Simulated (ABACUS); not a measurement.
The system is TmN.

```
CELL_PARAMETERS angstrom
0.00000 2.40450 2.40450
2.40450 0.00000 2.40450
2.40450 2.40450 0.00000
ATOMIC_POSITIONS crystal
Tm 0.00000 0.00000 0.00000
N 0.50000 0.50000 0.50000
```

| Quantity | Value |
| --- | --- |
| Program | ABACUS 3.10.1 |
| Task | single point |
| Functional | PBE |
| Potentials or basis | PseudoDojo NC SR 0.4.1 PBE standard, lanthanides 3+ (f in core) |
| Cutoff | 1143 eV |
| Density cutoff | 4572 eV |
| Basis | plane waves |
| k mesh | 10 × 10 × 10 |
| Occupations | fermi-dirac, width 0.05 eV |
| Spin | collinear spin, ferromagnetic start |
| Starting moments | [1.0, 1.0] μB |


The same run follows on a disturbed copy (atoms moved at random, drawn with an rms of 0.05 Å):

```
Tm N
1.0
     0.00000    2.40450    2.40450
     2.40450    0.00000    2.40450
     2.40450    2.40450    0.00000
Tm N
1 1
Direct
  0.99606 0.99264 0.99890
  0.48356 0.49228 0.50507
```

Task: What does the disturbed cell give?

Result: 

Forces in eV/Å, atoms in the order of the input:
```
Tm   0.015 -0.016 -0.035
N   -0.015  0.016  0.035
```

Caveats: the magnetic or orbital state may not be the lowest; all typed moments are zero, and the program then starts from 1 μB on every atom; spin-orbit coupling is left out, which moves the levels of the heavy elements; the 4f electrons are frozen in the core as for a trivalent ion, so they carry no moment and show no levels; there are fewer bands than atomic start orbitals, so a level may be missed at k points of high symmetry (some runs).

A k mesh can miss the band edges.

Of two timed runs behind this (PBE single point; inputs of 2 atoms), the shorter needed 26 s of wall time and the longer 4.4 min, on 4 MPI ranks of Intel Xeon Platinum 8259CL (Skylake/Cascade Lake). Launch command: `OMP_NUM_THREADS=1 mpirun -np 4 abacus > log`. The hosts were shared, so the times are rough.
